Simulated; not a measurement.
**SiO2: substituted relatives**

What happens to the structure of SiO2 under O → Te, Si → Sn? Each swap replaces an element on all its sites; cell and atoms are relaxed again.

Method: DFT LDA, scalar-relativistic, plane waves, PAW.

2 further runs of the same task are left out: 2 set aside as unsound or not needed. Runs told in other sessions of the task aren't counted.

## Step 1: The starting structure

It takes space group Ama2 (No. 40, orthorhombic). The conventional cell has a = 8.253 Å, b = 8.763 Å, c = 4.958 Å, α = 90.00°, β = 90.00°, γ = 90.00°. Around Si (site symmetry 1) lie 4 O at 1.61 Å. Around O (site symmetry 2) lie 2 Si at 1.61 Å. O (site symmetry 1) is surrounded by 2 Si at 1.61 Å. O (site symmetry m) is surrounded by 2 Si at 1.61 Å.

As a file:

```cif
data_structure
_symmetry_space_group_name_H-M 'P 1'
_symmetry_Int_Tables_number 1
_cell_length_a 8.2530
_cell_length_b 5.0339
_cell_length_c 5.0339
_cell_angle_alpha 121.000
_cell_angle_beta 90.000
_cell_angle_gamma 90.000
_cell_volume 179.26
loop_
_atom_site_label
_atom_site_type_symbol
_atom_site_fract_x
_atom_site_fract_y
_atom_site_fract_z
_atom_site_occupancy
Si1 Si 0.93736 0.66900 0.33996 1
Si2 Si 0.43736 0.33996 0.66900 1
Si3 Si 0.56264 0.66900 0.33996 1
Si4 Si 0.06264 0.33996 0.66900 1
O1 O 0.00000 0.60371 0.60371 1
O2 O 0.54309 0.03207 0.46431 1
O3 O 0.25000 0.26080 0.57509 1
O4 O 0.45691 0.46431 0.03207 1
O5 O 0.75000 0.57509 0.26080 1
O6 O 0.04309 0.46431 0.03207 1
O7 O 0.50000 0.60371 0.60371 1
O8 O 0.95691 0.03207 0.46431 1
```

It goes back to an entry of the Materials Project, which need not be the stable form.

It is the result of an earlier relaxation at this level (volume 14.94 Å³/atom; gap on the mesh: 5.63 eV).

## Step 2: O → Te, Si → Sn: the starting cell

The start of SnTe2: fractional positions of relaxed SiO2, cell scaled by 1.413, a guess from tabulated radii.

## Step 3: Quick check of gap, pressure and forces (SnTe2)

File input.yaml:

```yaml
crystal:
  lattice:
    - [11.6634292797, 0.0, 0.0]
    - [0.0, 6.191799352, 3.5031246822]
    - [0.0, -6.191799352, 3.5031246822]
  atoms:
    - { symbol: Sn, position: [0.937356188, 0.6690029844, 0.339959951] }
    - { symbol: Sn, position: [0.437356188, 0.339959951, 0.6690029844] }
    - { symbol: Sn, position: [0.562643812, 0.6690029844, 0.339959951] }
    - { symbol: Sn, position: [0.062643812, 0.339959951, 0.6690029844] }
    - { symbol: Te, position: [0.0, 0.6037126045, 0.6037126045] }
    - { symbol: Te, position: [0.5430866212, 0.0320745828, 0.4643074862] }
    - { symbol: Te, position: [0.25, 0.2607978245, 0.5750919478] }
    - { symbol: Te, position: [0.4569133788, 0.4643074862, 0.0320745828] }
    - { symbol: Te, position: [0.75, 0.5750919478, 0.2607978245] }
    - { symbol: Te, position: [0.0430866212, 0.4643074862, 0.0320745828] }
    - { symbol: Te, position: [0.5, 0.6037126045, 0.6037126045] }
    - { symbol: Te, position: [0.9569133788, 0.0320745828, 0.4643074862] }
basis:
  ecutwfc: 420
kpoints:
  mp_grid: { grid: [2, 4, 4] }
hamiltonian:
  xc: lda
scf:
  occupations: { method: gaussian, width: 0.1 }
output:
  forces: true
  stress: true
  eigenvalues: true
```

Run with:

```sh
dft run input.yaml --threads 2 --pin off --max-ram 5120MiB --backend cpu --events-out ev --progress --plain --runs-dir out
```

Output, shortened:

```text
[...]
SCF converged after 7 iterations
Free energy (F): -78105.353399 eV
[...]
E sigma→0 (E₀):  -78105.353399 eV
Fermi energy:    5.588537 eV
[...]
--- Forces (eV/Å), atoms counted from 1 ---
  atom   1  Sn     0.04866636     0.02514739     0.07545689
  atom   2  Sn     0.04866636    -0.02514739     0.07545689
  atom   3  Sn    -0.04866636     0.02514739     0.07545689
  atom   4  Sn    -0.04866636    -0.02514739     0.07545689
  atom   5  Te    -0.00000000    -0.00000000     6.31004020
  atom   6  Te     4.77185039     3.94465481    -0.38381532
  atom   7  Te     0.00000000     0.53454302    -5.69334885
  atom   8  Te    -4.77185039    -3.94465481    -0.38381532
[...]
--- Stress (GPa, compression-positive) ---
       35.739994      -0.000000      -0.000000
       -0.000000      34.109231      -0.000000
       -0.000000      -0.000000      36.709576
  P = ⅓ Tr σ = 35.5196 GPa (355.196 kbar)
--- Band table (eV; the first three rows and the last of 14) ---
[...]
```

Run time: 15 s. Hardware: 2 threads of Intel Xeon 6975P-C (Granite Rapids), shared host; peak memory 1.2 GiB.

From the probe: pressure 35.5 GPa, largest force 6.31 eV/Å, gap on this mesh 1.88 eV. Stress or forces are large, so a loose relaxation on a coarse mesh comes first.

## Step 4: Coarse relaxation (SnTe2)

input.yaml, as its differences from that of step 3:

```diff
@@ -30 +30,6 @@
   eigenvalues: true
+relax:
+  adjacent_minimum: "off"
+  f_tol: 0.05
+  max_steps: 60
+  cell: { stress_tol: 0.5 }
```

Run with:

```sh
dft run input.yaml --threads 2 --pin off --max-ram 5120MiB --backend cpu --events-out ev --progress --plain --runs-dir out
```

Output:

```text
Warning: RAYON_NUM_THREADS=2 ignored (pool sized by the plan → 2); use --threads N
Engine: dft, x86_64-unknown-linux-gnu
Pseudopotentials: kind: paw
Pseudopotential: Sn, paw, valence charge 14, recommended cutoff 420 eV (normal), Sn.paw
Pseudopotential: Te, paw, valence charge 16, recommended cutoff 420 eV (normal), Te.paw
Functional definition: SPW92
  exchange = slater_x
  correlation = pw_c
Crystal: 12 atoms, lattice volume = 505.975 Å³
Basis set: ecut = 420 eV, 9873 PW (Γ)
Bands: 111, of which v1, the nominal top of the filled ones, is band 92 counted from 1 (91 counted from 0)
Symmetry: 4 space group operations
Space group: Ama2 (ITA 40), of the structure as read, at distance tolerance 8.0e-5 Å
k-points: 14 of 32 (time reversal used)
Non-local potential: Sn, projectors of the file, l = 0: 2, l = 1: 2, l = 2: 2, l = 3: 2
Non-local potential: Te, projectors of the file, l = 0: 2, l = 1: 2, l = 2: 2, l = 3: 2
PAW form: soft (Blöchl's): semilocal exchange-correlation on the pseudo side does not see the compensation charge
PAW frozen core: Sn, regenerated for the run's functional, and the local potential with it (the file was generated under x = pbe(κ = 0.804, μ = 0.2195149727645171), c = pbe(β = 0.06672455060314922))
PAW frozen core: Te, regenerated for the run's functional, and the local potential with it (the file was generated under x = pbe(κ = 0.804, μ = 0.2195149727645171), c = pbe(β = 0.06672455060314922))
PAW one-centre angular grid: Sn, 590 points (default); XC on 64 Gauss nodes
PAW one-centre angular grid: Te, 590 points (default); XC on 64 Gauss nodes
Initial density: superposition of atomic densities (neutral atoms: chi_scale 0, normalization atom), corrected by the library's trained network
Initial wavefunctions: pseudopotential atomic-orbital guess
Functional: x = slater, c = lda
SCF iter   1: F=—  HF=-78105.359834 eV  |F-HF|=—  |Δ(HF+E_count)|=         —  Δρ=4.94e-3  dr2=6.01e-2  ethr=1.77e-3  ⟨swp⟩=9.6  Hψ=7498  notcnv=0  defer=30
preconditioner: auto → Resta (q_TF=auto, 2.305 Å⁻¹)  ε∞=2.7  [insulator: Δε(μ)=1.914 eV  Ē_g=10.109 eV  σ=0.100 eV  W_gap=1.00  n_scr=102 (ndim 8)  ℏωp=13.2 eV  f_vac=0.345  D(μ)=0.00/eV (n_scr^D=0)  ε∞_Penn≈2.7  vacuum switching on, ρ_ref=7.4e-3 e/Å³]
SCF iter   2: F=—  HF=-78105.353940 eV  |F-HF|=—  |Δ(HF+E_count)|=   5.89e-3  Δρ=2.23e-3  dr2=1.35e-2  ethr=3.27e-5  ⟨swp⟩=2.7  Hψ=3495  notcnv=0  defer=82
SCF iter   3: F=—  HF=-78105.353150 eV  |F-HF|=—  |Δ(HF+E_count)|=   7.90e-4  Δρ=3.93e-4  dr2=9.90e-4  ethr=7.33e-6  ⟨swp⟩=3.0  Hψ=2678  notcnv=0  defer=82
SCF iter   4: F=—  HF=-78105.353289 eV  |F-HF|=—  |Δ(HF+E_count)|=   1.39e-4  Δρ=9.80e-5  dr2=9.99e-5  ethr=5.38e-7  ⟨swp⟩=2.0  Hψ=1592  notcnv=0  defer=82
SCF iter   5: F=—  HF=-78105.353398 eV  |F-HF|=—  |Δ(HF+E_count)|=   1.09e-4  Δρ=3.66e-5  dr2=1.01e-5  ethr=5.43e-8  ⟨swp⟩=2.0  Hψ=2628  notcnv=0  defer=82
SCF iter   6: F=—  HF=-78105.353399 eV  |F-HF|=—  |Δ(HF+E_count)|=   1.27e-6  Δρ=7.84e-6  dr2=3.76e-7  ethr=5.47e-9  ⟨swp⟩=2.0  Hψ=2628  notcnv=0  defer=82
SCF iter   7: F=-78105.353399 eV  HF=-78105.353399 eV  |F-HF|=2.48e-8  |Δ(HF+E_count)|=   2.39e-7  Δρ=2.30e-6  dr2=4.16e-8  ethr=5.43e-11  ⟨swp⟩=15.5  Hψ=9118  notcnv=0
SCF 1 converged in 7 iterations: F = -78105.353399 eV  dr2 = 4.16e-8
relax step   1: F+E_penalty+E_count = -78105.35339947 eV  Δ(F+E_penalty+E_count) = +0.000e0 eV  max|allowed force component| = 6.310e0 eV/Å  Δτ_max = 0.0000 Å  P = +35.520 GPa  Ω = 505.975 Å³  (7 SCF iters, dr2 threshold 1.00e-7 eV, accepted)
[... from here on, the SCF cycles and remarks between the steps are left out ...]
relax step   2: F+E_penalty+E_count = -78123.10748065 eV  Δ(F+E_penalty+E_count) = -1.775e1 eV  max|allowed force component| = 3.728e0 eV/Å  Δτ_max = 0.1662 Å  P = +14.949 GPa  Ω = 581.085 Å³  energy of the carried Pulay correction = -2.809e-2 eV  (7 SCF iters, dr2 threshold 1.20e-6 eV, accepted)
relax step   3: F+E_penalty+E_count = -78130.14829085 eV  Δ(F+E_penalty+E_count) = -7.041e0 eV  max|allowed force component| = 2.243e0 eV/Å  Δτ_max = 0.1945 Å  P = +6.555 GPa  Ω = 614.159 Å³  energy of the carried Pulay correction = -3.927e-2 eV  (7 SCF iters, dr2 threshold 1.20e-6 eV, accepted)
relax step   4: F+E_penalty+E_count = -78133.14711028 eV  Δ(F+E_penalty+E_count) = -2.999e0 eV  max|allowed force component| = 9.935e-1 eV/Å  Δτ_max = 0.1946 Å  P = +1.695 GPa  Ω = 629.690 Å³  energy of the carried Pulay correction = -4.430e-2 eV  (7 SCF iters, dr2 threshold 1.20e-6 eV, accepted)
relax step   5: F+E_penalty+E_count = -78134.12526830 eV  Δ(F+E_penalty+E_count) = -9.782e-1 eV  max|allowed force component| = 1.795e-1 eV/Å  Δτ_max = 0.1945 Å  P = -0.785 GPa  Ω = 612.132 Å³  energy of the carried Pulay correction = -3.860e-2 eV  (7 SCF iters, dr2 threshold 1.20e-6 eV, accepted)
relax step   6: F+E_penalty+E_count = -78134.51473156 eV  Δ(F+E_penalty+E_count) = -3.895e-1 eV  max|allowed force component| = 1.507e-1 eV/Å  Δτ_max = 0.1944 Å  P = -1.430 GPa  Ω = 572.958 Å³  energy of the carried Pulay correction = -2.523e-2 eV  (7 SCF iters, dr2 threshold 1.20e-6 eV, accepted)
relax step   7: F+E_penalty+E_count = -78134.87939302 eV  Δ(F+E_penalty+E_count) = -3.647e-1 eV  max|allowed force component| = 2.297e-1 eV/Å  Δτ_max = 0.1954 Å  P = -1.225 GPa  Ω = 530.613 Å³  energy of the carried Pulay correction = -9.660e-3 eV  (7 SCF iters, dr2 threshold 1.20e-6 eV, accepted)
relax step   8: F+E_penalty+E_count = -78135.10078469 eV  Δ(F+E_penalty+E_count) = -2.214e-1 eV  max|allowed force component| = 2.488e-1 eV/Å  Δτ_max = 0.1743 Å  P = +0.053 GPa  Ω = 489.166 Å³  energy of the carried Pulay correction = +6.864e-3 eV  (7 SCF iters, dr2 threshold 1.20e-6 eV, accepted)
relax step   9: F+E_penalty+E_count = -78135.17460237 eV  Δ(F+E_penalty+E_count) = -7.382e-2 eV  max|allowed force component| = 7.910e-2 eV/Å  Δτ_max = 0.2000 Å  P = +0.127 GPa  Ω = 485.957 Å³  energy of the carried Pulay correction = +8.202e-3 eV  (6 SCF iters, dr2 threshold 1.20e-6 eV, accepted)
relax step  10: F+E_penalty+E_count = -78135.18362793 eV  Δ(F+E_penalty+E_count) = -9.026e-3 eV  max|allowed force component| = 7.001e-2 eV/Å  Δτ_max = 0.0382 Å  P = -0.005 GPa  Ω = 489.286 Å³  energy of the carried Pulay correction = +6.815e-3 eV  (6 SCF iters, dr2 threshold 3.91e-7 eV, accepted)
relax step  11: F+E_penalty+E_count = -78135.19987088 eV  Δ(F+E_penalty+E_count) = -1.624e-2 eV  max|allowed force component| = 1.043e-1 eV/Å  Δτ_max = 0.1969 Å  P = -0.206 GPa  Ω = 487.538 Å³  energy of the carried Pulay correction = +7.542e-3 eV  (7 SCF iters, dr2 threshold 3.06e-7 eV, accepted)
relax step  12: F+E_penalty+E_count = -78135.21065529 eV  Δ(F+E_penalty+E_count) = -1.078e-2 eV  max|allowed force component| = 5.289e-2 eV/Å  Δτ_max = 0.0613 Å  P = +0.001 GPa  Ω = 489.541 Å³  energy of the carried Pulay correction = +6.709e-3 eV  (6 SCF iters, dr2 threshold 6.80e-7 eV, accepted)
relax step  13: F+E_penalty+E_count = -78135.21287520 eV  Δ(F+E_penalty+E_count) = -2.220e-3 eV  max|allowed force component| = 2.102e-2 eV/Å  Δτ_max = 0.0156 Å  P = +0.064 GPa  Ω = 487.099 Å³  energy of the carried Pulay correction = +7.725e-3 eV  (5 SCF iters, dr2 threshold 1.75e-7 eV, accepted)
relax step  14: F+E_penalty+E_count = -78135.20965192 eV  Δ(F+E_penalty+E_count) = +3.223e-3 eV  max|allowed force component| = 2.099e-2 eV/Å  Δτ_max = 0.0000 Å  P = +0.025 GPa  Ω = 487.099 Å³  stress off target by 9.36e-2 GPa  SCF on the basis re-selected at this cell (its energy is not comparable with the rows above)  (4 SCF iters)
basis re-selected at this cell: Δ(F+E_penalty+E_count) = +3.223e-3 eV, ΔP = -0.039 GPa vs the last step (what re-selecting the basis moved, of the pressure what is left beyond the Pulay correction that the steps carried, after the strain that the cell walked since its last selection, with what the two solves' SCF thresholds leave and, on support functions, any second-order correction that the steps lacked; it is no measure of the basis error at this ecutwfc). This SCF's stress stands 9.36e-2 GPa from its target on what of the cell is left free (relax.cell.stress_tol is 5.00e-1 GPa) and its largest allowed force component is 2.10e-2 eV/Å (relax.f_tol is 5.00e-2 eV/Å): within both
SCF converged after 4 iterations
Free energy (F): -78135.209652 eV
Harris-Foulkes:  -78135.209652 eV  (|F-HF|=3.46e-9)
Internal energy: -78135.209651 eV  (E = F + TS)
E sigma→0 (E₀):  -78135.209652 eV
Entropy (-TS):   -0.000001 eV (-0.000 meV/atom)
Fermi energy:    5.867104 eV
--- Per-component energies (eV) ---
  E_band       = -3066.894689
  E_kinetic    = 2205.608279
  E_local      = -18800.299306  (includes V_loc(G=0)·N_el)
  E_nonlocal   = -2546.637217
  E_hartree    = 10897.441438
  E_xc         = -2501.363683
  E_vxc        = -1226.691525  (∫ρ·V_xc dr)
  E_paw        = -52067.786985  (= ΣΔE_a)
  E_vpaw       = -4493.753670  (= ΣTr[D̂ρ^β])
  E_aug_tail   = -0.001605  (compensation charges beyond the density's cutoff)
  E_ewald      = -15329.299453
  E_core_change = 7.128883  (= ΣΔE_core)
  E_smearing   = -0.000001  (= −TS)
  E_closure    = 0.000000  (closes the sum)
  Σ components = -78135.209652   (vs F -78135.209652, Δ=0.00e0)
--- Forces (eV/Å), atoms counted from 1 ---
  atom   1  Sn    -0.00992665    -0.00182360     0.02098949
  atom   2  Sn    -0.00992665     0.00182360     0.02098949
  atom   3  Sn     0.00992665    -0.00182360     0.02098949
  atom   4  Sn     0.00992665     0.00182360     0.02098949
  atom   5  Te    -0.00000000     0.00000000    -0.01086691
  atom   6  Te     0.00667386     0.00257843    -0.01337173
  atom   7  Te     0.00000000    -0.00141944    -0.00437152
  atom   8  Te    -0.00667386    -0.00257843    -0.01337173
  atom   9  Te    -0.00000000     0.00141944    -0.00437152
  atom  10  Te     0.00667386    -0.00257843    -0.01337173
  atom  11  Te     0.00000000     0.00000000    -0.01086691
  atom  12  Te    -0.00667386     0.00257843    -0.01337173
  max |Σ_I F_I| component: 5.81e-6 eV/Å
--- Stress (GPa, compression-positive) ---
       -0.009795       0.000000       0.000000
        0.000000      -0.009697       0.000000
        0.000000       0.000000       0.093603
  P = ⅓ Tr σ = 0.0247 GPa (0.247 kbar)
--- Band table (eV; the first three rows and the last of 14) ---
  k-point 0: bands = ["-30.9869", "-30.9869", "-30.9765", "-30.9765", "-30.9423", "-30.9420", "-30.9411", "-30.9408", "-30.9334", "-30.9333", "-30.9325", "-30.9324", "-30.8063", "-30.8063", "-30.8058", "-30.8057", "-30.7913", "-30.7906", "-30.7904", "-30.7896", "-30.7819", "-30.7818", "-30.7763", "-30.7763", "-30.7481", "-30.7478", "-30.7441", "-30.7439", "-30.7212", "-30.7207", "-30.7185", "-30.7174", "-30.7171", "-30.7165", "-30.6703", "-30.6703", "-30.6111", "-30.6111", "-30.5887", "-30.5887", "-16.0740", "-16.0713", "-16.0654", "-16.0649", "-16.0591", "-16.0548", "-16.0542", "-16.0518", "-16.0466", "-16.0411", "-16.0399", "-16.0337", "-16.0136", "-16.0124", "-16.0118", "-16.0114", "-16.0060", "-16.0043", "-16.0040", "-16.0029", "-6.7647", "-6.4160", "-5.5662", "-5.2384", "-5.1033", "-5.0375", "-4.8208", "-4.7635", "-2.2575", "-1.6380", "-0.8766", "-0.7402", "1.1344", "1.4641", "1.5621", "1.6981", "2.2208", "2.2237", "2.2846", "2.6021", "3.2327", "3.3554", "3.7012", "3.7030", "4.1232", "4.1749", "4.5147", "4.7128", "5.1242", "5.4220", "5.5443", "5.5452", "6.2464", "6.6286", "7.0790", "7.3710", "7.5989", "8.2459", "8.6359", "8.6821", "8.7785", "8.8768", "9.2553", "9.4335", "9.5008", "9.7507", "10.5434", "10.6071", "10.8577", "10.9042", "11.4838"]
[... 3 lines left out ...]
--- Relaxed structure (13 steps of the walk, 13 accepted, 1 SCFs on fresh bases) ---
  F+E_penalty+E_count = -78135.20965192 eV   max|allowed force component| = 2.099e-2 eV/Å   (the final SCF, on the basis selected at the relaxed cell)
  cell:  # Å, volume = 487.0987 Å³
    - [11.814543611201444, 9.745212381061217e-18, 1.4334378900548003e-17]
    - [9.478817385989014e-18, 6.098602404476167, 3.3801790689922746]
    - [-8.681223105852304e-19, -6.098602404476167, 3.3801790689922746]
  atoms:
    - { symbol: Sn, position: [0.9421797155534154, 0.6715280707146869, 0.3589336858241318] }
    - { symbol: Sn, position: [0.44217971555341534, 0.3589336858241318, 0.6715280707146869] }
    - { symbol: Sn, position: [0.5578202844465847, 0.6715280707146869, 0.3589336858241318] }
    - { symbol: Sn, position: [0.05782028444658463, 0.3589336858241318, 0.6715280707146869] }
    - { symbol: Te, position: [-5.931125134922208e-18, 0.7940902400220318, 0.7940902400220318] }
    - { symbol: Te, position: [0.5947503040751304, 0.058108064053484426, 0.3533922661788612] }
    - { symbol: Te, position: [0.25, 0.17163279993240388, 0.41026753658120474] }
    - { symbol: Te, position: [0.4052496959248697, 0.3533922661788612, 0.058108064053484426] }
    - { symbol: Te, position: [0.7500000000000001, 0.41026753658120474, 0.17163279993240388] }
    - { symbol: Te, position: [0.09475030407513037, 0.3533922661788612, 0.058108064053484426] }
    - { symbol: Te, position: [0.5, 0.7940902400220318, 0.7940902400220318] }
    - { symbol: Te, position: [0.9052496959248699, 0.058108064053484454, 0.35339226617886116] }
```

Run time: 4.2 min. Hardware: 2 threads of Intel Xeon 6975P-C (Granite Rapids), shared host; peak memory 1.3 GiB.

Relaxation path:

| step | energy from step 1 (eV/cell) | largest force component (eV/Å) | pressure (GPa) | volume (Å³) |
| --- | --- | --- | --- | --- |
| 1 | 0.0000 | 6.3100 | 35.52 | 505.97 |
| 2 | -17.7541 | 3.7279 | 14.95 | 581.08 |
| 3 | -24.7949 | 2.2425 | 6.56 | 614.16 |
| 4 | -27.7937 | 0.9935 | 1.70 | 629.69 |
| 5 | -28.7719 | 0.1795 | -0.78 | 612.13 |
| 6 | -29.1613 | 0.1507 | -1.43 | 572.96 |
| 7 | -29.5260 | 0.2297 | -1.23 | 530.61 |
| 8 | -29.7474 | 0.2488 | 0.05 | 489.17 |
| 9 | -29.8212 | 0.0791 | 0.13 | 485.96 |
| 10 | -29.8302 | 0.0700 | -0.01 | 489.29 |
| 11 | -29.8465 | 0.1043 | -0.21 | 487.54 |
| 12 | -29.8573 | 0.0529 | 0.00 | 489.54 |
| 13 | -29.8595 | 0.0210 | 0.06 | 487.10 |
| 14 | -29.8563 | 0.0210 | 0.02 | 487.10 |

Step 1 is the start. Step 14 repeats the geometry before it on a plane-wave basis chosen anew for that cell, so its energy need not be comparable with the rows above.

Lengths and angles in the start's conventional setting:

|  | before | after | change |
| --- | --- | --- | --- |
| a (Å) | 11.663 | 11.815 | +1.3 % |
| b (Å) | 12.384 | 12.197 | -1.5 % |
| c (Å) | 7.006 | 6.760 | -3.5 % |
| volume (Å³/atom) | 42.16 | 40.59 | -3.7 % |
| shortest distance (Å) | 2.270 | 2.751 | +21.2 % |
| space group (0.01 Å) | Ama2 | Ama2 | same |

The run keeps the 4 symmetry operations of the start, so it could not have lowered the symmetry.

[end of part 1 of 3]
